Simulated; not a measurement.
The system is LiCuAuO2.

```
CELL_PARAMETERS angstrom
1.63720 0.94524 6.41882
-1.63720 0.94524 6.41882
0.00000 -1.89048 6.41882
ATOMIC_POSITIONS crystal
Au 0.99179 0.99179 0.99179
Cu 0.51580 0.51580 0.51580
O 0.10092 0.10092 0.10092
O 0.88422 0.88422 0.88422
Li 0.75726 0.75726 0.75726
```

The cell comes from a database or a generator and needn't be the stable form of this composition.

- Program: an electronic-structure code
- Task: single point
- Functional: PBE
- Potentials or basis: built-in PAW
- Cutoff: 420 eV (not typed: the program's choice for these potentials)
- k mesh: 9 × 9 × 9
- Occupations: fermi-dirac, width 0.05 eV
- Spin: no spin polarisation

On this cell: pressure -1.4 GPa; largest force 0.333 eV/Å; band gap on the k mesh none (metal or under the smearing width).

The same run follows on a disturbed copy (atoms moved at random, drawn with an rms of 0.05 Å):

```xyz
5
Lattice="1.6372 0.9452 6.4188 -1.6372 0.9452 6.4188 0.0000 -1.8905 6.4188" Properties=species:S:1:pos:R:3 pbc="T T T"
Au    0.0131   -0.0181   19.1210
Cu    0.0440   -0.0193    9.9007
O     0.0034   -0.0444    1.9113
O    -0.0009    0.0345   16.9974
Li   -0.0653    0.0050   14.5889
```

Task: What changes?

Result: The energy (extrapolated to zero smearing) moves by +12.1 meV/atom; pressure -0.8 GPa; largest force 1.064 eV/Å; band gap on the k mesh none (metal or under the smearing width).

Forces on the atoms (eV/Å):
```
Au  -0.116  0.069 -1.056
Cu  -0.354  0.267  0.487
O   -0.199  0.161  0.188
O    0.267 -0.261  0.374
Li   0.402 -0.236  0.006
```

Stress tensor (GPa, compression positive):
```
-0.65  0.01 -0.03
 0.01  0.42  0.20
-0.03  0.20 -2.02
```

Caveats: an odd number of electrons without spin polarisation forces a metal; a magnetic or distorted state may lie lower; the run has no spin polarisation; semilocal functionals often make such compounds metallic where correlation or magnetic order opens a gap, which also shifts bond lengths.

Run times: of two timed runs behind this (PBE single point; inputs of 5 atoms), the shorter took 7 s of wall time and the longer 31 s, on 2 threads of Intel Xeon Platinum 8259CL (Skylake/Cascade Lake). Launch command: `dft run input.yaml --threads 2 --pin off --max-ram 5120MiB --backend cpu --events-out ev --progress --plain --runs-dir out`. The hosts were shared, and the program was a development build.
